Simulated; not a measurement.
# CuCl2: a test of stability by relaxation, part 2 of 3

This session takes CuCl2 and sets out to relax the cell and break the symmetry and see whether a relaxation comes back.

DFT PBE+D3(BJ), scalar-relativistic, plane waves, PAW. Earlier steps stand in the parts before.

## Step 5: Diagnosis

The program refused the input before any cycle. The line that matters: «inconsistent input (scf.n_extra_bands, scf.occupations.method): n_bands = 17 leaves no empty band above the 17 bands per channel that the deck's 33 electrons occupy ...»

The suspect setting: scf.occupations.method is fermi_dirac; scf.occupations.width is 0.3; scf.n_extra_bands is 0. The band count leaves no room above the highest filled state.


## Step 6: Relaxing again on a mesh for the new cell

The input, input.yaml:

```yaml
crystal:
  lattice:
    - [4.4891981649, 0.0, 0.0]
    - [0.0, 4.4891981649, 0.0]
    - [0.0, 0.0, 3.7724710369]
  atoms:
    - { symbol: Cu, position: [0.0, 0.0, 0.0] }
    - { symbol: Cl, position: [0.5, 0.0, 0.0] }
    - { symbol: Cl, position: [0.0, 0.5, 0.0] }
basis:
  ecutwfc: 420
kpoints:
  mp_grid: { grid: [10, 10, 12] }
hamiltonian:
  xc: pbe
  dispersion: d3bj
scf:
  occupations: { method: gaussian, width: 0.1 }
output:
  forces: true
  stress: true
  eigenvalues: true
relax:
  adjacent_minimum: "off"
  f_tol: 0.005
  max_steps: 80
  cell: { stress_tol: 0.05 }
```

Started as:

```
$ dft run input.yaml --threads 1 --pin off --max-ram 2560MiB --backend cpu --events-out ev --progress --plain --runs-dir out
```

Output, shortened:

```text
Warning: RAYON_NUM_THREADS=1 ignored (pool sized by the plan → 1); use --threads N
[...]
Pseudopotentials: kind: paw
Pseudopotential: Cu, paw, valence charge 19, recommended cutoff 420 eV (normal), Cu.paw
Pseudopotential: Cl, paw, valence charge 7, recommended cutoff 420 eV (normal), Cl.paw
Functional definition: PBE
[...]
Crystal: 3 atoms, lattice volume = 76.026 Å³
[...]
--- Relaxed structure (1 steps of the walk, 1 accepted, 1 SCFs on fresh bases) ---
  F+E_penalty+E_count = -8785.63769623 eV   max|allowed force component| = 1.630e-29 eV/Å   (the final SCF, on the basis selected at the relaxed cell)
  cell:  # Å, volume = 76.0262 Å³
    - [4.4891981649, 0.0, 0.0]
    - [0.0, 4.4891981649, 0.0]
    - [0.0, 0.0, 3.7724710369]
  atoms:
    - { symbol: Cu, position: [0.0, 0.0, 0.0] }
    - { symbol: Cl, position: [0.49999999999999994, 0.0, 0.0] }
    - { symbol: Cl, position: [0.0, 0.49999999999999994, 0.0] }
```

Wall time 30 s (1 thread of Arm Neoverse V1, shared host); peak memory 0.47 GiB.

Step by step:

```csv
step,energy from step 1 (eV/cell),largest force component (eV/Å),pressure (GPa),volume (Å³)
1,0.0000,0.0000,-0.02,76.03
2,0.0000,0.0000,-0.02,76.03
```

Step 1 is the start. Step 2 repeats the geometry before it on a plane-wave basis chosen anew for that cell, so its energy need not be comparable with the rows above.

|  | before | after | change |
| --- | --- | --- | --- |
| a (Å) | 4.489 | 4.489 | 0.0 % |
| b (Å) | 4.489 | 4.489 | 0.0 % |
| c (Å) | 3.772 | 3.772 | 0.0 % |
| volume (Å³/atom) | 25.34 | 25.34 | 0.0 % |
| shortest distance (Å) | 2.245 | 2.245 | 0.0 % |
| space group (0.01 Å) | P4/mmm | P4/mmm | same |

The run keeps the 16 symmetry operations of the start, so it could not have lowered the symmetry.

## Step 7: The reference: the undisturbed cell on the scan's mesh

The input, input.yaml:

```yaml
crystal:
  lattice:
    - [4.4891981649, 0.0, 0.0]
    - [0.0, 4.4891981649, 0.0]
    - [0.0, 0.0, 3.7724710369]
  atoms:
    - { symbol: Cu, position: [0.0, 0.0, 0.0] }
    - { symbol: Cl, position: [0.5, 0.0, 0.0] }
    - { symbol: Cl, position: [0.0, 0.5, 0.0] }
basis:
  ecutwfc: 420
kpoints:
  mp_grid: { grid: [8, 8, 10] }
hamiltonian:
  xc: pbe
  dispersion: d3bj
scf:
  occupations: { method: gaussian, width: 0.15 }
output:
  forces: true
  stress: true
  eigenvalues: true
  write_density: true
  write_potential: true
  elf: true
  volumetric_format: npy
```

Started as:

```
$ dft run input.yaml --threads 1 --pin off --max-ram 2560MiB --backend cpu --events-out ev --progress --plain --runs-dir out
```

Output:

```text
Warning: RAYON_NUM_THREADS=1 ignored (pool sized by the plan → 1); use --threads N
[... 9 set-up lines as earlier in the session ...]
Crystal: 3 atoms, lattice volume = 76.026 Å³
Basis set: ecut = 420 eV, 1509 PW (Γ), exchange–correlation on 64×64×54 points (8 copies of the dense FFT grid, shifted against one another)
Bands: 21, of which v1, the nominal top of the filled ones, is band 17 counted from 1 (16 counted from 0)
[... 1 set-up line as earlier in the session ...]
Space group: P4/mmm (ITA 123), of the structure as read, at distance tolerance 4.2e-5 Å
k-points: 90 of 640
[... 8 set-up lines as earlier in the session ...]
SCF iter   1: F=—  HF=-8785.653612 eV  |F-HF|=—  |Δ(HF+E_count)|=         —  Δρ=1.11e-2  dr2=7.89e-2  ethr=1.77e-3  ⟨swp⟩=5.3  Hψ=9029  notcnv=0
preconditioner: auto → LDOS  [metal: Δε(μ)=0.008 eV  Ē_g=11.096 eV  σ=0.150 eV  W_gap=0.03  n_scr=18 (ndim 8)  ℏωp=21.3 eV  f_vac=0.222  D(μ)=1.31/eV (n_scr^D=6)  β→1.0]
SCF iter   2: F=—  HF=-8785.644508 eV  |F-HF|=—  |Δ(HF+E_count)|=   9.10e-3  Δρ=7.48e-3  dr2=2.52e-2  ethr=2.39e-4  ⟨swp⟩=2.0  Hψ=3511  notcnv=0  defer=16
SCF iter   3: F=—  HF=-8785.644208 eV  |F-HF|=—  |Δ(HF+E_count)|=   3.00e-4  Δρ=5.05e-3  dr2=1.29e-2  ethr=7.65e-5  ⟨swp⟩=2.1  Hψ=3473  notcnv=0  defer=17
SCF iter   4: F=—  HF=-8785.642449 eV  |F-HF|=—  |Δ(HF+E_count)|=   1.76e-3  Δρ=2.16e-3  dr2=2.39e-3  ethr=3.90e-5  ⟨swp⟩=1.0  Hψ=1872  notcnv=0  defer=17
SCF iter   5: F=—  HF=-8785.642100 eV  |F-HF|=—  |Δ(HF+E_count)|=   3.49e-4  Δρ=3.51e-4  dr2=6.07e-5  ethr=7.23e-6  ⟨swp⟩=2.4  Hψ=2373  notcnv=0  defer=17
SCF iter   6: F=—  HF=-8785.642069 eV  |F-HF|=—  |Δ(HF+E_count)|=   3.06e-5  Δρ=5.38e-5  dr2=1.05e-6  ethr=1.84e-7  ⟨swp⟩=2.2  Hψ=2595  notcnv=0  defer=17
SCF iter   7: F=-8785.642073 eV  HF=-8785.642073 eV  |F-HF|=6.84e-8  |Δ(HF+E_count)|=   3.49e-6  Δρ=5.44e-6  dr2=7.24e-9  ethr=3.03e-10  ⟨swp⟩=7.9  Hψ=13693  notcnv=0
SCF 1 converged in 7 iterations: F = -8785.642073 eV  dr2 = 7.24e-9
SCF converged after 7 iterations
Free energy (F): -8785.642073 eV
Harris-Foulkes:  -8785.642073 eV  (|F-HF|=6.84e-8)
Internal energy: -8785.620205 eV  (E = F + TS)
E sigma→0 (E₀):  -8785.631139 eV
Entropy (-TS):   -0.021867 eV (-7.289 meV/atom)
Fermi energy:    2.318292 eV
--- Per-component energies (eV) ---
  E_band       = -661.333289
  E_kinetic    = 619.491089
  E_local      = -7139.099780  (includes V_loc(G=0)·N_el)
  E_nonlocal   = 452.684467
  E_hartree    = 3106.974768
  E_xc         = -300.933837
  E_vxc        = -355.732186  (∫ρ·V_xc dr)
  E_paw        = -2985.392642  (= ΣΔE_a)
  E_vpaw       = -452.620362  (= ΣTr[D̂ρ^β])
  E_aug_tail   = 0.000440  (compensation charges beyond the density's cutoff)
  E_ewald      = -2538.764824
  E_disp       = -0.579886  (pairwise vdW)
  E_smearing   = -0.021867  (= −TS)
  E_closure    = -0.000000  (closes the sum)
  Σ components = -8785.642073   (vs F -8785.642073, Δ=0.00e0)
--- Forces (eV/Å), atoms counted from 1 ---
  atom   1  Cu     0.00000000    -0.00000000     0.00000000
  atom   2  Cl    -0.00000000    -0.00000000     0.00000000
  atom   3  Cl     0.00000000     0.00000000     0.00000000
  max |Σ_I F_I| component: 3.16e-29 eV/Å
--- Stress (GPa, compression-positive) ---
        0.223899       0.000000       0.000000
        0.000000       0.223899       0.000000
        0.000000       0.000000      -0.148977
  P = ⅓ Tr σ = 0.0996 GPa (0.996 kbar)
--- Band table (eV; the first three rows and the last of 90) ---
  k-point 0: bands = ["-109.3621", "-66.9203", "-66.9203", "-66.4047", "-12.4698", "-11.2762", "-1.6657", "-1.6657", "0.2300", "0.5894", "0.6645", "0.6949", "0.6949", "0.7008", "1.5703", "1.5703", "1.7309", "4.8650", "8.9999", "11.8950", "12.4780"]
  k-point 1: bands = ["-109.3620", "-66.9203", "-66.9203", "-66.4047", "-12.4569", "-11.2672", "-1.6503", "-1.6503", "0.2311", "0.4201", "0.5899", "0.6872", "0.6872", "0.8090", "1.5793", "1.5793", "1.6418", "4.9719", "9.1837", "11.8783", "12.5175"]
  k-point 2: bands = ["-109.3620", "-66.9202", "-66.9202", "-66.4047", "-12.4227", "-11.2435", "-1.6090", "-1.6090", "0.0256", "0.2339", "0.5914", "0.6667", "0.6667", "0.8801", "1.4180", "1.6030", "1.6030", "5.2556", "9.6166", "11.6247", "12.6259"]
  k-point 89: bands = ["-109.3620", "-66.9203", "-66.9203", "-66.4048", "-11.5849", "-11.5849", "-3.6879", "-2.0550", "-1.5399", "-0.6019", "-0.6019", "1.2863", "1.4712", "1.7343", "1.7343", "2.5605", "4.2927", "6.0392", "9.8190", "11.2916", "11.2916"]
```

Wall time 9.9 s (1 thread of Arm Neoverse V1, shared host); peak memory 0.4 GiB.

Density in a lattice plane of the grid's cell (edges 4.49 and 4.49 Å, at 0.000 of the third edge), which holds Cu and Cl.

Ten even steps from '0' (-0.09 e/Å³) to '9' (70.19 e/Å³):
```
641000000000000000000014
110000000000000000000001
000000000000000000000000
000000000000000000000000
000000000000000000000000
000000000000000000000000
000000000000000000000000
000000000000000000000000
000000000000000000000000
000000000000000000000000
000000000000000000000000
000000000000000000000000
000000000000000000000000
000000000000000000000000
000000000000000000000000
000000000000000000000000
000000000000000000000000
110000000000000000000001
641000000000000000000014
972000000000000000000027
```
Columns run along the first of these edges and rows up along the second, over one cell in 24 and 20 even steps from the bottom left corner. Atoms in the plane (fractional): Cu at (0.00, 0.00), Cl at (0.50, 0.00), Cl at (0.00, 0.50).

ELF in the same plane.

Ten even steps from ' ' (0.01) to '@' (0.93):
```
%%##==::....==##%%%%##++==++##%%%%##==....::==##
====--::....--**%%%%%%%%%%%%%%%%%%**--....::--==
::..........::++##%%@@@@@@@@@@%%##++::..........
..............--++##%%@@@@@@%%##++--............
====----::......::++##%%%%%%##++::......::----==
%%####**++--..    ..--++++++--..    ..--++**####
%%%%%%%%%%**--..      ..::..      ..--**%%%%%%%%
####%%@@@@%%**--..              ..--**%%@@@@%%##
==++##@@@@@@%%++::              ::++%%@@@@@@##++
::==##@@@@@@%%**--..          ..--**%%@@@@@@##==
==++##@@@@@@%%++::              ::++%%@@@@@@##++
####%%@@@@%%**--..              ..--**%%@@@@%%##
%%%%%%%%%%**--..      ..::..      ..--**%%%%%%%%
%%####**++--..    ..--++++++--..    ..--++**####
====----::......::++##%%%%%%##++::......::----==
..............--++##%%@@@@@@%%##++--............
::..........::++##%%@@@@@@@@@@%%##++::..........
====--::....--**%%%%%%%%%%%%%%%%%%**--....::--==
%%##==::....==##%%%%##++==++##%%%%##==....::==##
@@@@**::....==##%%##**--::--**##%%##==....::**@@
```
Columns run along the first of these edges and rows up along the second, over one cell in 24 and 20 even steps from the bottom left corner. Atoms in the plane (fractional): Cu at (0.00, 0.00), Cl at (0.50, 0.00), Cl at (0.00, 0.50).

Both are smooth fields of the valence electrons: close to the nuclei they are not physical.

Maxima of ELF outside the ion cores: 0.90 beside Cl, off the lines to its neighbours, 0.8 Å from Cl.

The reference gives a free energy of -8785.6421 eV, pressure 0.10 GPa, largest force 0.000 eV/Å and gap on the mesh none (metal).

## Step 8: Breaking the symmetry

All atoms moved at random, sigma 0.05 Å a component. Displacements in the unstrained cell, with the mean shift removed:

| atom | ux (Å) | uy (Å) | uz (Å) |
| --- | --- | --- | --- |
| Cu1 | 0.045 | 0.040 | 0.056 |
| Cl2 | -0.003 | 0.012 | 0.070 |
| Cl3 | -0.042 | -0.052 | -0.126 |

## Step 9: Single point of the disturbed structure

The input, input.yaml:

```yaml
crystal:
  lattice:
    - [4.4891981649, 0.0, 0.0]
    - [0.0, 4.4891981649, 0.0]
    - [0.0, 0.0, 3.7724710369]
  atoms:
    - { symbol: Cu, position: [0.010074842, 0.0088961124, 0.0149444865] }
    - { symbol: Cl, position: [0.4993805664, 0.0026457757, 0.0185080746] }
    - { symbol: Cl, position: [-0.0094554084, 0.4884581119, -0.0334525611] }
basis:
  ecutwfc: 420
kpoints:
  mp_grid: { grid: [8, 8, 10] }
hamiltonian:
  xc: pbe
  dispersion: d3bj
scf:
  occupations: { method: gaussian, width: 0.15 }
output:
  forces: true
  stress: true
  eigenvalues: true
```

Started as:

```
$ dft run input.yaml --threads 1 --pin off --max-ram 2560MiB --backend cpu --events-out ev --progress --plain --runs-dir out
```

Output, shortened:

```text
Warning: RAYON_NUM_THREADS=1 ignored (pool sized by the plan → 1); use --threads N
[...]
[... 4 set-up lines as earlier in the session ...]
[...]
Crystal: 3 atoms, lattice volume = 76.026 Å³
[...]
--- Stress (GPa, compression-positive) ---
        0.548937      -0.105778       0.016612
       -0.105778       0.592062      -0.364930
        0.016612      -0.364929      -0.074277
  P = ⅓ Tr σ = 0.3556 GPa (3.556 kbar)
--- Band table (eV; the first three rows and the last of 324) ---
  k-point 0: bands = ["-109.4037", "-66.9653", "-66.9587", "-66.4441", "-12.4609", "-11.2746", "-1.6822", "-1.6586", "0.1456", "0.3284", "0.5542", "0.6293", "0.6733", "0.9038", "1.6442", "1.6866", "1.7995", "4.8746", "9.0062", "11.9117", "12.4793"]
[...]
```

Run time: 48 s. Hardware: 1 thread of Arm Neoverse V1, shared host; peak memory 0.7 GiB.

## Step 10: Variant: mp_grid.grid [3, 3, 3], pseudopotentials.kind paw, pseudopotentials.source jth, mixing.algorithm anderson, mixing.beta 0.05, mixing.ndim 8, ecutwfc left out

input.yaml, as its differences from that of step 9:

```diff
@@ -9,6 +9,4 @@
     - { symbol: Cl, position: [-0.0094554084, 0.4884581119, -0.0334525611] }
-basis:
-  ecutwfc: 420
 kpoints:
-  mp_grid: { grid: [8, 8, 10] }
+  mp_grid: { grid: [3, 3, 3] }
 hamiltonian:
@@ -16,7 +14,9 @@
   dispersion: d3bj
+  pseudopotentials: { kind: paw, source: jth }
 scf:
   occupations: { method: gaussian, width: 0.15 }
+  mixing: { algorithm: anderson, beta: 0.05, ndim: 8 }
 output:
   forces: true
+  eigenvalues: true
   stress: true
-  eigenvalues: true
```

Started as:

```
$ dft run input.yaml --threads 1 --pin off --max-ram 2560MiB --backend cpu --events-out ev --progress --plain --runs-dir out
```

Output, shortened:

```text
Warning: <dir> the checks of this Cu dataset prove no rule for summing its radial tables, as where they were carried onto another mesh than they were made on, and Gregory's rule is taken, under which a leading mesh point left out moves its sums only by what lay on the interval it spanned. [...]
Warning: <dir> the checks of this Cl dataset prove no rule for summing its radial tables, as where they were carried onto another mesh than they were made on, and Gregory's rule is taken, under which a leading mesh point left out moves its sums only by what lay on the interval it spanned. [...]
Warning: RAYON_NUM_THREADS=1 ignored (pool sized by the plan → 1); use --threads N
[...]
[... 1 set-up line as earlier in the session ...]
[...]
E sigma→0 (E₀):  -8784.687144 eV
Entropy (-TS):   -0.021645 eV (-7.215 meV/atom)
Fermi energy:    2.739908 eV
[...]
--- Forces (eV/Å), atoms counted from 1 ---
  atom   1  Cu    -0.39806887    -0.81442328     0.02144758
  atom   2  Cl     0.38098210    -0.12804439     0.04691760
  atom   3  Cl     0.01706756     0.94236919    -0.06838186
[...]
--- Stress (GPa, compression-positive) ---
        0.002774      -0.104816       0.002034
       -0.104815       0.140729      -0.369411
        0.002035      -0.369413      -0.070978
  P = ⅓ Tr σ = 0.0242 GPa (0.242 kbar)
--- Band table (eV; the first three rows and the last of 14) ---
  k-point 0: bands = ["-109.0068", "-66.5659", "-66.5593", "-66.0402", "-11.9214", "-10.7354", "-1.1573", "-1.1383", "0.5999", "0.8040", "1.0135", "1.0778", "1.1265", "1.4028", "2.1990", "2.2368", "2.3270", "5.3845", "9.5500", "12.4617", "13.0201"]
[...]
```

It took 26 s on 1 thread of Arm Neoverse V1, shared host; peak memory 0.45 GiB.

| run | ending | energy change | pressure (GPa) | gap (eV) | force (eV/Å) | cycles | time |
| --- | --- | --- | --- | --- | --- | --- | --- |
| step 9 | converged | - | 0.4 | 0.00 | 0.93 | 7 | 48 s |
| variant | converged | not comparable | 0.0 | 0.00 | 0.95 | 28 | 26 s |

A change of potentials puts the total energy on another scale; the pressure goes from 0.4 to 0.0 GPa. The k-point mesh and cutoff changed too. Cost: 28 SCF cycles against 7, 26 s against 48 s.

(Continued in part 3 of 3.)
